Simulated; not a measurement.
# C2H6SZn: single points with varied inputs

Aim: run C2H6SZn under a spread of inputs, and see what each costs and gives.

The runs use an electronic-structure code, Gaussian basis; the settings change from run to run.

## (1) The relaxed structure

The geometry comes from an earlier relaxation with PBE0-D4 in a triple-zeta def2 set; it is a stationary point, not always the lowest conformer.

SMILES `C[CH2][Zn][SH]`, 10 atoms, charge 0, spin multiplicity 1.

Atoms are counted from 1 here; the program's logs count them from 0.

Bond lengths: C1–C2 1.527 Å, C1–H5 1.093 Å, C1–H6 1.095 Å, C1–H7 1.093 Å, C2–Zn3 1.949 Å, C2–H8 1.095 Å, C2–H9 1.095 Å, Zn3–S4 2.180 Å, S4–H10 1.345 Å. Angles: C2–C1–H5 112.0°, C2–C1–H6 111.5°, C2–C1–H7 112.0°, H5–C1–H6 107.0°, H5–C1–H7 107.1°, H6–C1–H7 107.0°, C1–C2–Zn3 115.0°, C1–C2–H8 110.3°, C1–C2–H9 110.3°, Zn3–C2–H8 107.4°, Zn3–C2–H9 107.4°, H8–C2–H9 106.0°, C2–Zn3–S4 179.4°, Zn3–S4–H10 92.7°.

## (2) RPA/x2c-TZVPPall

Set apart from the defaults: multiplicity 3, restricted open-shell orbitals, correlated electrons set to all.

in.yaml reads:

```yaml
crystal:
  periodic: [false, false, false]
  atoms:
    - {symbol: C, position_ang: [-1.195608, 0.761908, 0.376452]}
    - {symbol: C, position_ang: [-0.192648, -0.273701, 0.880600]}
    - {symbol: Zn, position_ang: [1.199448, -0.758463, -0.393735]}
    - {symbol: S, position_ang: [2.765037, -1.314972, -1.805046]}
    - {symbol: H, position_ang: [-1.731261, 0.415656, -0.511200]}
    - {symbol: H, position_ang: [-1.950394, 0.991458, 1.136027]}
    - {symbol: H, position_ang: [-0.712205, 1.705796, 0.111600]}
    - {symbol: H, position_ang: [0.304522, 0.087692, 1.786563]}
    - {symbol: H, position_ang: [-0.709150, -1.195509, 1.167083]}
    - {symbol: H, position_ang: [2.305360, -0.470966, -2.745643]}
basis:
  gaussian: {orbitals: x2c-TZVPPall}
magnetization: {spin_polarized: false, initial_magnetization: 2}
hamiltonian: {xc: {name: HF}}
correlation: {method: rpa, electrons: all}
```

Launch:

```bash
$ dft run in.yaml --threads 2 --pin off --events-out ev --progress --plain --max-ram 32768MiB --backend cpu
```

What it wrote:

```text
Functional definition: HF
  name "HF"
  cite "Fock, Z. Phys. 61, 126 (1930) doi:10.1007/BF01340294"
  parent pbe
  exchange = exact_x
  correlation = 0
1533 factors; integrals over basis functions are off by at most 1.0e-3 eV
mean field evaluation 1: about -61819.3270 eV, gradient 3.8e1 eV
mean field evaluation 2: about -61819.3365 eV, gradient 3.8e1 eV
mean field evaluation 4: about -61823.2952 eV, gradient 1.7e1 eV
mean field evaluation 8: about -61824.3715 eV, gradient 4.1e-1 eV
mean field evaluation 16: about -61824.4060 eV, gradient 1.4e-2 eV
mean field evaluation 32: about -61824.4056 eV, gradient 8.3e-2 eV
mean field evaluation 64: about -61824.1968 eV, gradient 3.0e0 eV
mean field evaluation 96: about -61822.8460 eV, gradient 3.5e0 eV
mean field evaluation 128: about -61824.4018 eV, gradient 1.3e-1 eV
mean field -61824.40598007 eV, -2272.0050136800 hartree, gradient 7.6e-6 eV, S^2 2.000000; 13 other end points of the search recorded, 0 dependent functions left out
mean field evaluation 160: about -61824.5300 eV, gradient 7.9e-1 eV
mean field evaluation 192: about -61824.3980 eV, gradient 2.1e0 eV
mean field evaluation 224: about -61824.0816 eV, gradient 5.4e0 eV
reference -61824.40598007 eV, -2272.0050136800 hartree; 33, 31 occupied and 219, 221 virtual orbitals, 1533 factors
Total energy: -61873.49931453 eV, -2273.8091604447 hartree
Relativity: scalar
```

Run time: 3 min. Hardware: 2 threads, shared host; peak memory 0.88 GiB.

## (3) wPBEh/pcseg-2

Set apart from the defaults: coordinates scaled by 1.05.

in.yaml reads:

```yaml
crystal:
  periodic: [false, false, false]
  atoms:
    - {symbol: C, position_ang: [-1.255388, 0.800004, 0.395275]}
    - {symbol: C, position_ang: [-0.202281, -0.287386, 0.924630]}
    - {symbol: Zn, position_ang: [1.259420, -0.796386, -0.413422]}
    - {symbol: S, position_ang: [2.903289, -1.380720, -1.895299]}
    - {symbol: H, position_ang: [-1.817824, 0.436438, -0.536760]}
    - {symbol: H, position_ang: [-2.047914, 1.041031, 1.192828]}
    - {symbol: H, position_ang: [-0.747816, 1.791086, 0.117180]}
    - {symbol: H, position_ang: [0.319748, 0.092077, 1.875891]}
    - {symbol: H, position_ang: [-0.744607, -1.255284, 1.225438]}
    - {symbol: H, position_ang: [2.420628, -0.494514, -2.882925]}
basis:
  gaussian: {orbitals: pcseg-2}
hamiltonian: {xc: {name: wPBEh}}
output: {forces: true}
```

Launched as before.

What it wrote:

```text
Functional definition: wPBEh
  name "wPBEh"
  cite "Heyd, Scuseria & Ernzerhof, J. Chem. Phys. 118, 8207 (2003) doi:10.1063/1.1564060"
  cite "Krukau, Vydrov, Izmaylov & Scuseria, J. Chem. Phys. 125, 224106 (2006) doi:10.1063/1.2404663"
  cite "Heyd & Scuseria, J. Chem. Phys. 120, 7274 (2004) doi:10.1063/1.1668634"
  cite "Ernzerhof & Perdew, J. Chem. Phys. 109, 3313 (1998) doi:10.1063/1.476928"
  cite "Perdew, Burke & Ernzerhof, Phys. Rev. Lett. 77, 3865 (1996) doi:10.1103/PhysRevLett.77.3865"
  parent pbe
  parameter a = 0.25
  parameter omega = 0.11/bohr
  exchange = wpbe_x - a*pbe_x_sr(omega) + a*exact_x_sr(omega)
  correlation = pbe_c
1431 factors; their error is unknown
84 factors; integrals over basis functions are off by at most 1.2e-6 eV
mean field evaluation 1: about -61405.4485 eV, gradient 7.4e1 eV
mean field evaluation 2: about -61381.2215 eV, gradient 1.3e2 eV
mean field evaluation 4: about -61416.8915 eV, gradient 7.9e0 eV
mean field evaluation 8: about -61417.0289 eV, gradient 1.5e-1 eV
mean field evaluation 16: about -61417.3080 eV, gradient 7.8e-4 eV
mean field -61417.30801731 eV, -2257.0444394895 hartree, gradient 4.4e-5 eV, S^2 0.000000; 0 other end points of the search recorded, 0 dependent functions left out
the calculation of the forces begins
reference -61417.30806854 eV, -2257.0444413723 hartree; 32, 32 occupied and 202, 202 virtual orbitals, 1431 factors
Total energy: -61417.30806854 eV, -2257.0444413723 hartree
Atom 0 at    -1.255388     0.800004     0.395275 Å, force    -0.037261     0.045479    -0.033311 eV/Å
Atom 1 at    -0.202281    -0.287386     0.924630 Å, force    -0.424575     0.112793     0.460656 eV/Å
Atom 2 at     1.259420    -0.796386    -0.413422 Å, force    -0.035653     0.042661    -0.029678 eV/Å
Atom 3 at     2.903289    -1.380720    -1.895299 Å, force    -1.277734     1.189651    -0.312364 eV/Å
Atom 4 at    -1.817824     0.436438    -0.536760 Å, force     0.836166     0.461886     1.337392 eV/Å
Atom 5 at    -2.047914     1.041031     1.192828 Å, force     1.155905    -0.385080    -1.093895 eV/Å
Atom 6 at    -0.747816     1.791086     0.117180 Å, force    -0.667848    -1.442252     0.418152 eV/Å
Atom 7 at     0.319748     0.092077     1.875891 Å, force    -0.750039    -0.483507    -1.353587 eV/Å
Atom 8 at    -0.744607    -1.255284     1.225438 Å, force     0.721248     1.379040    -0.454351 eV/Å
Atom 9 at     2.420628    -0.494514    -2.882925 Å, force     0.479791    -0.920671     1.060987 eV/Å
Dipole moment:    -0.383687     0.208757     0.201998 e Å
```

Run time: 11 s. Hardware: 2 threads, shared host; peak memory 0.69 GiB.

Largest force 1.774 eV/Å, dipole 2.31 D.

## (4) r2SCANh/x2c-TZVPPall

in.yaml reads:

```yaml
crystal:
  periodic: [false, false, false]
  atoms:
    - {symbol: C, position_ang: [-1.195608, 0.761908, 0.376452]}
    - {symbol: C, position_ang: [-0.192648, -0.273701, 0.880600]}
    - {symbol: Zn, position_ang: [1.199448, -0.758463, -0.393735]}
    - {symbol: S, position_ang: [2.765037, -1.314972, -1.805046]}
    - {symbol: H, position_ang: [-1.731261, 0.415656, -0.511200]}
    - {symbol: H, position_ang: [-1.950394, 0.991458, 1.136027]}
    - {symbol: H, position_ang: [-0.712205, 1.705796, 0.111600]}
    - {symbol: H, position_ang: [0.304522, 0.087692, 1.786563]}
    - {symbol: H, position_ang: [-0.709150, -1.195509, 1.167083]}
    - {symbol: H, position_ang: [2.305360, -0.470966, -2.745643]}
basis:
  gaussian: {orbitals: x2c-TZVPPall}
hamiltonian: {xc: {name: r2SCANh}}
output: {forces: true}
```

Same command.

What it wrote:

```text
Functional definition: r2SCANh
  name "r2SCANh"
  cite "Bursch, Neugebauer, Ehlert & Grimme, J. Chem. Phys. 156, 134105 (2022) doi:10.1063/5.0086040"
  cite "Furness, Kaplan, Ning, Perdew & Sun, J. Phys. Chem. Lett. 11, 8208 (2020) doi:10.1021/acs.jpclett.0c02405"
  cite "Furness, Kaplan, Ning, Perdew & Sun, J. Phys. Chem. Lett. 11, 9248 (2020) doi:10.1021/acs.jpclett.0c03077"
  parent r2scan
  parameter a = 0.1
  parameter k0 = 0.174
  parameter k1 = 0.065
  parameter a1 = 4.9479
  exchange = (1 - a)*r2scan_x(k0 = k0, k1 = k1, a1 = a1) + a*exact_x
  correlation = r2scan_c
1524 factors; their error is unknown
mean field evaluation 1: about -61893.4940 eV, gradient 7.9e1 eV
mean field evaluation 2: about -61868.4672 eV, gradient 1.5e2 eV
mean field evaluation 4: about -61905.5248 eV, gradient 9.7e0 eV
mean field evaluation 8: about -61905.6395 eV, gradient 2.9e-1 eV
mean field evaluation 16: about -61905.7002 eV, gradient 1.7e-3 eV
mean field -61905.70021051 eV, -2274.9925215454 hartree, gradient 2.8e-5 eV, S^2 0.000000; 0 other end points of the search recorded, 0 dependent functions left out
the calculation of the forces begins
reference -61905.70022229 eV, -2274.9925219785 hartree; 32, 32 occupied and 220, 220 virtual orbitals, 1524 factors
Total energy: -61905.70022229 eV, -2274.9925219785 hartree
Relativity: scalar
Atom 0 at    -1.195608     0.761908     0.376452 Å, force    -0.072430     0.097196    -0.082927 eV/Å
Atom 1 at    -0.192648    -0.273701     0.880600 Å, force     0.208442    -0.133000    -0.065524 eV/Å
Atom 2 at     1.199448    -0.758463    -0.393735 Å, force     0.009145     0.008418    -0.032038 eV/Å
Atom 3 at     2.765037    -1.314972    -1.805046 Å, force    -0.259008     0.116811     0.183955 eV/Å
Atom 4 at    -1.731261     0.415656    -0.511200 Å, force     0.046457     0.023556     0.073540 eV/Å
Atom 5 at    -1.950394     0.991458     1.136027 Å, force     0.066620    -0.028422    -0.050229 eV/Å
Atom 6 at    -0.712205     1.705796     0.111600 Å, force    -0.034985    -0.079594     0.023756 eV/Å
Atom 7 at     0.304522     0.087692     1.786563 Å, force    -0.019851    -0.025790    -0.070256 eV/Å
Atom 8 at    -0.709150    -1.195509     1.167083 Å, force     0.044281     0.055368    -0.031035 eV/Å
Atom 9 at     2.305360    -0.470966    -2.745643 Å, force     0.011328    -0.034543     0.050759 eV/Å
Dipole moment:    -0.333100     0.184732     0.168297 e Å
```

Wall time 15 s (2 threads, shared host); peak memory 0.81 GiB.

Largest force 0.338 eV/Å, dipole 2.00 D.

## (5) B97M-V/def2-TZVPP

Set apart from the defaults: relativity set to scalar.

in.yaml: that of step 4 with these lines changed.

```diff
@@ -14,4 +14,4 @@
 basis:
-  gaussian: {orbitals: x2c-TZVPPall}
-hamiltonian: {xc: {name: r2SCANh}}
+  gaussian: {orbitals: def2-TZVPP}
+hamiltonian: {xc: {name: B97M-V}, pseudopotentials: {relativity: scalar}}
 output: {forces: true}
```

Same command.

What it wrote:

```text
Functional definition: B97M-V
  name "B97M-V"
  cite "Mardirossian & Head-Gordon, J. Chem. Phys. 142, 074111 (2015) doi:10.1063/1.4907719"
  cite "Becke, J. Chem. Phys. 107, 8554 (1997) doi:10.1063/1.475007"
  cite "Vydrov & Van Voorhis, J. Chem. Phys. 133, 244103 (2010) doi:10.1063/1.3521275"
  # Of w^i u^j: cxij and so on, Table III.
  parameter cx00 = 1.000
  parameter cx01 = 1.308
  parameter cx02 = 1.901
  parameter cx10 = 0.416
  parameter cx11 = 3.070
  parameter css00 = 1.000
  parameter css02 = -1.855
  parameter css10 = -5.668
  parameter css32 = -20.497
  parameter css42 = -20.364
  parameter cos00 = 1.000
  parameter cos01 = 1.573
  parameter cos03 = -6.298
  parameter cos10 = 2.535
  parameter cos32 = -6.427
  parameter b = 6.0
  parameter c = 0.01
  gx(w, u) = cx00 + cx01*u + cx02*u^2 + (cx10 + cx11*u)*w
  gss(w, u) = css00 + css02*u^2 + css10*w + (css32*w^3 + css42*w^4)*u^2
  gos(w, u) = cos00 + cos01*u + cos03*u^3 + cos10*w + cos32*w^3*u^2
  exchange = spin_sum(e_x_unif_s*gx(b97_w, b97_u_x))
  correlation = spin_sum(e_c_pw_mod_same_spin*gss(b97_w, b97_u_same))
      + integral(e_c_pw_mod_opposite_spin*gos(b97_w_opposite, b97_u_opposite)) + vv10(b, c)
1497 factors; their error is unknown
mean field evaluation 1: about -61789.3436 eV, gradient 8.0e1 eV
mean field evaluation 2: about -61743.7084 eV, gradient 1.7e2 eV
mean field evaluation 4: about -61802.4998 eV, gradient 1.2e1 eV
mean field evaluation 8: about -61802.7648 eV, gradient 3.6e-1 eV
mean field evaluation 16: about -61802.7336 eV, gradient 1.1e-3 eV
mean field -61802.73360400 eV, -2271.2085685498 hartree, gradient 5.1e-5 eV, S^2 0.000000; 0 other end points of the search recorded, 0 dependent functions left out
the calculation of the forces begins
reference -61802.73367110 eV, -2271.2085710153 hartree; 32, 32 occupied and 220, 220 virtual orbitals, 1497 factors
Total energy: -61802.73367110 eV, -2271.2085710153 hartree
Relativity: scalar
Atom 0 at    -1.195608     0.761908     0.376452 Å, force    -0.050905     0.065551    -0.052703 eV/Å
Atom 1 at    -0.192648    -0.273701     0.880600 Å, force     0.078138    -0.069419     0.016214 eV/Å
Atom 2 at     1.199448    -0.758463    -0.393735 Å, force    -0.033320     0.022639     0.007964 eV/Å
Atom 3 at     2.765037    -1.314972    -1.805046 Å, force    -0.201080     0.156359     0.012021 eV/Å
Atom 4 at    -1.731261     0.415656    -0.511200 Å, force     0.104430     0.073294     0.174648 eV/Å
Atom 5 at    -1.950394     0.991458     1.136027 Å, force     0.140678    -0.041277    -0.144754 eV/Å
Atom 6 at    -0.712205     1.705796     0.111600 Å, force    -0.099783    -0.185295     0.049820 eV/Å
Atom 7 at     0.304522     0.087692     1.786563 Å, force    -0.081743    -0.066781    -0.151858 eV/Å
Atom 8 at    -0.709150    -1.195509     1.167083 Å, force     0.092388     0.153544    -0.045430 eV/Å
Atom 9 at     2.305360    -0.470966    -2.745643 Å, force     0.051198    -0.108615     0.134076 eV/Å
Dipole moment:    -0.315255     0.174147     0.160744 e Å
```

Run time: 20 s. Hardware: 2 threads, shared host.

Largest force 0.255 eV/Å, dipole 1.89 D.

## (6) SPW92/aug-cc-pVDZ

This run has finite nuclei.

in.yaml: that of step 5 with these lines changed.

```diff
@@ -14,4 +14,4 @@
 basis:
-  gaussian: {orbitals: def2-TZVPP}
-hamiltonian: {xc: {name: B97M-V}, pseudopotentials: {relativity: scalar}}
+  gaussian: {orbitals: aug-cc-pVDZ, nuclear_model: gaussian}
+hamiltonian: {xc: {name: SPW92}}
 output: {forces: true}
```

Launched as before.

What it wrote:

```text
Functional definition: SPW92
  name "SPW92"
  cite "Dirac, Proc. Camb. Phil. Soc. 26, 376 (1930) doi:10.1017/S0305004100016108"
  cite "Slater, Phys. Rev. 81, 385 (1951) doi:10.1103/PhysRev.81.385"
  cite "Perdew & Wang, Phys. Rev. B 45, 13244 (1992) doi:10.1103/PhysRevB.45.13244"
  exchange = slater_x
  correlation = pw_c
1795 factors; their error is unknown
mean field evaluation 1: about -61270.9341 eV, gradient 1.1e2 eV
mean field evaluation 2: about -61152.8560 eV, gradient 2.4e2 eV
mean field evaluation 4: about -61290.7293 eV, gradient 2.2e1 eV
mean field evaluation 8: about -61292.2329 eV, gradient 1.9e-1 eV
mean field evaluation 16: about -61292.2092 eV, gradient 2.2e-3 eV
mean field -61292.20916115 eV, -2252.4471413209 hartree, gradient 5.9e-5 eV, S^2 0.000000; 0 other end points of the search recorded, 0 dependent functions left out
the calculation of the forces begins
reference -61292.20924073 eV, -2252.4471442452 hartree; 32, 32 occupied and 154, 154 virtual orbitals, 1795 factors
Total energy: -61292.20924073 eV, -2252.4471442452 hartree
Atom 0 at    -1.195608     0.761908     0.376452 Å, force     0.471297    -0.430601     0.120770 eV/Å
Atom 1 at    -0.192648    -0.273701     0.880600 Å, force     0.203482     0.223824    -0.796931 eV/Å
Atom 2 at     1.199448    -0.758463    -0.393735 Å, force    -0.086909     0.051140     0.037369 eV/Å
Atom 3 at     2.765037    -1.314972    -1.805046 Å, force    -0.047314    -0.331284     0.735348 eV/Å
Atom 4 at    -1.731261     0.415656    -0.511200 Å, force    -0.262266    -0.165128    -0.427828 eV/Å
Atom 5 at    -1.950394     0.991458     1.136027 Å, force    -0.340737     0.084861     0.381746 eV/Å
Atom 6 at    -0.712205     1.705796     0.111600 Å, force     0.230105     0.458199    -0.126851 eV/Å
Atom 7 at     0.304522     0.087692     1.786563 Å, force     0.294359     0.166487     0.417918 eV/Å
Atom 8 at    -0.709150    -1.195509     1.167083 Å, force    -0.216731    -0.480482     0.105580 eV/Å
Atom 9 at     2.305360    -0.470966    -2.745643 Å, force    -0.245285     0.422985    -0.447122 eV/Å
Dipole moment:    -0.343339     0.189453     0.175084 e Å
```

Run time: 4.6 s. Hardware: 2 threads, shared host.

Largest force 0.852 eV/Å, dipole 2.06 D.

## (7) PBE-QIDH/x2c-TZVPPall

in.yaml: that of step 6 with these lines changed.

```diff
@@ -14,4 +14,4 @@
 basis:
-  gaussian: {orbitals: aug-cc-pVDZ, nuclear_model: gaussian}
-hamiltonian: {xc: {name: SPW92}}
+  gaussian: {orbitals: x2c-TZVPPall}
+hamiltonian: {xc: {name: PBE-QIDH}}
 output: {forces: true}
```

The command is unchanged.

What it wrote:

```text
Functional definition: PBE-QIDH
  name "PBE-QIDH"
  cite "Brémond, Sancho-García, Pérez-Jiménez & Adamo, J. Chem. Phys. 141, 031101 (2014) doi:10.1063/1.4890314"
  cite "Perdew, Burke & Ernzerhof, Phys. Rev. Lett. 77, 3865 (1996) doi:10.1103/PhysRevLett.77.3865"
  parameter a = 3^(-1/3)
  parameter c = 1/3
  exchange = (1 - a)*pbe_x + a*exact_x
  correlation = (1 - c)*pbe_c + c*(mp2_os + mp2_ss)
1533 factors; integrals over basis functions are off by at most 1.0e-3 eV
mean field evaluation 1: about -61870.2156 eV, gradient 4.4e1 eV
mean field evaluation 2: about -61870.4626 eV, gradient 4.4e1 eV
mean field evaluation 4: about -61874.7051 eV, gradient 1.0e1 eV
mean field evaluation 8: about -61874.7822 eV, gradient 6.7e-1 eV
mean field evaluation 16: about -61874.7831 eV, gradient 3.1e-4 eV
mean field -61874.78313262 eV, -2273.8563398895 hartree, gradient 2.1e-6 eV, S^2 0.000000; 0 other end points of the search recorded, 0 dependent functions left out
12 core orbitals not correlated: weight in the atoms' cores, before any rotation towards them, 1.000 or more for the frozen orbitals, at most 0.000 for the correlated occupied ones
reference -61874.78314603 eV, -2273.8563403824 hartree; 20, 20 occupied and 220, 220 virtual orbitals, 1533 factors
second order -41.91976283 eV of doubles, -0.00000000 eV of singles
the calculation of the forces begins
Total energy: -61888.75640031 eV, -2274.3698480056 hartree
Relativity: scalar
Atom 0 at    -1.195608     0.761908     0.376452 Å, force    -0.091039     0.085019    -0.027149 eV/Å
Atom 1 at    -0.192648    -0.273701     0.880600 Å, force     0.200678    -0.123365    -0.072968 eV/Å
Atom 2 at     1.199448    -0.758463    -0.393735 Å, force     0.007207     0.003700    -0.019514 eV/Å
Atom 3 at     2.765037    -1.314972    -1.805046 Å, force    -0.364249     0.248415     0.091389 eV/Å
Atom 4 at    -1.731261     0.415656    -0.511200 Å, force     0.104989     0.049352     0.156160 eV/Å
Atom 5 at    -1.950394     0.991458     1.136027 Å, force     0.146810    -0.050645    -0.135439 eV/Å
Atom 6 at    -0.712205     1.705796     0.111600 Å, force    -0.071653    -0.174340     0.048186 eV/Å
Atom 7 at     0.304522     0.087692     1.786563 Å, force    -0.092257    -0.053611    -0.156984 eV/Å
Atom 8 at    -0.709150    -1.195509     1.167083 Å, force     0.079803     0.164249    -0.051755 eV/Å
Atom 9 at     2.305360    -0.470966    -2.745643 Å, force     0.079712    -0.148774     0.168074 eV/Å
Dipole moment:    -0.326573     0.180547     0.166304 e Å
```

Run time: 36 s. Hardware: 2 threads, shared host; peak memory 0.88 GiB.

Largest force 0.450 eV/Å, dipole 1.96 D.

## (8) HSE06/cc-pVDZ

Options: density fitting with def2-universal-jkfit.

in.yaml: that of step 7 with these lines changed.

```diff
@@ -14,4 +14,4 @@
 basis:
-  gaussian: {orbitals: x2c-TZVPPall}
-hamiltonian: {xc: {name: PBE-QIDH}}
+  gaussian: {orbitals: cc-pVDZ, fitting: {mean_field: def2-universal-jkfit}}
+hamiltonian: {xc: {name: HSE06}}
 output: {forces: true}
```

Same command.

What it wrote:

```text
Functional definition: HSE06
  name "HSE06"
  cite "Heyd, Scuseria & Ernzerhof, J. Chem. Phys. 118, 8207 (2003) doi:10.1063/1.1564060"
  cite "Krukau, Vydrov, Izmaylov & Scuseria, J. Chem. Phys. 125, 224106 (2006) doi:10.1063/1.2404663"
  cite "Heyd & Scuseria, J. Chem. Phys. 120, 7274 (2004) doi:10.1063/1.1668634"
  cite "Ernzerhof & Perdew, J. Chem. Phys. 109, 3313 (1998) doi:10.1063/1.476928"
  cite "Perdew, Burke & Ernzerhof, Phys. Rev. Lett. 77, 3865 (1996) doi:10.1103/PhysRevLett.77.3865"
  parent pbe
  parameter a = 0.25
  parameter omega = 0.11/bohr
  # The whole range is PBE's own exchange, as in plane waves. The composition of these papers is wPBEh.
  exchange = pbe_x - a*pbe_x_sr(omega) + a*exact_x_sr(omega)
  correlation = pbe_c
650 factors; integrals over basis functions are off by at most 3.3e-1 eV
650 factors; integrals over basis functions are off by at most 1.8e-7 eV
mean field evaluation 1: about -61406.8193 eV, gradient 6.4e1 eV
mean field evaluation 2: about -61392.9801 eV, gradient 1.1e2 eV
mean field evaluation 4: about -61415.5762 eV, gradient 5.9e0 eV
mean field evaluation 8: about -61415.6253 eV, gradient 1.2e-1 eV
mean field -61415.62536518 eV, -2256.9826031644 hartree, gradient 4.0e-5 eV, S^2 0.000000; 0 other end points of the search recorded, 0 dependent functions left out
the calculation of the forces begins
reference -61415.62540972 eV, -2256.9826048012 hartree; 32, 32 occupied and 87, 87 virtual orbitals, 650 factors
Total energy: -61415.62540972 eV, -2256.9826048012 hartree
Atom 0 at    -1.195608     0.761908     0.376452 Å, force     0.145872    -0.153959     0.080067 eV/Å
Atom 1 at    -0.192648    -0.273701     0.880600 Å, force     0.047219     0.105720    -0.295783 eV/Å
Atom 2 at     1.199448    -0.758463    -0.393735 Å, force     0.004350    -0.010710     0.014819 eV/Å
Atom 3 at     2.765037    -1.314972    -1.805046 Å, force     0.153741    -0.227462     0.205221 eV/Å
Atom 4 at    -1.731261     0.415656    -0.511200 Å, force    -0.162435    -0.094588    -0.250195 eV/Å
Atom 5 at    -1.950394     0.991458     1.136027 Å, force    -0.210252     0.067465     0.204252 eV/Å
Atom 6 at    -0.712205     1.705796     0.111600 Å, force     0.129879     0.275564    -0.071502 eV/Å
Atom 7 at     0.304522     0.087692     1.786563 Å, force     0.151438     0.100507     0.271006 eV/Å
Atom 8 at    -0.709150    -1.195509     1.167083 Å, force    -0.147204    -0.277443     0.088517 eV/Å
Atom 9 at     2.305360    -0.470966    -2.745643 Å, force    -0.112608     0.214905    -0.246402 eV/Å
Dipole moment:    -0.337903     0.203126     0.139430 e Å
```

It took 4.3 s on 2 threads, shared host.

Largest force 0.346 eV/Å, dipole 2.01 D.

(Continued in part 2 of 2.)
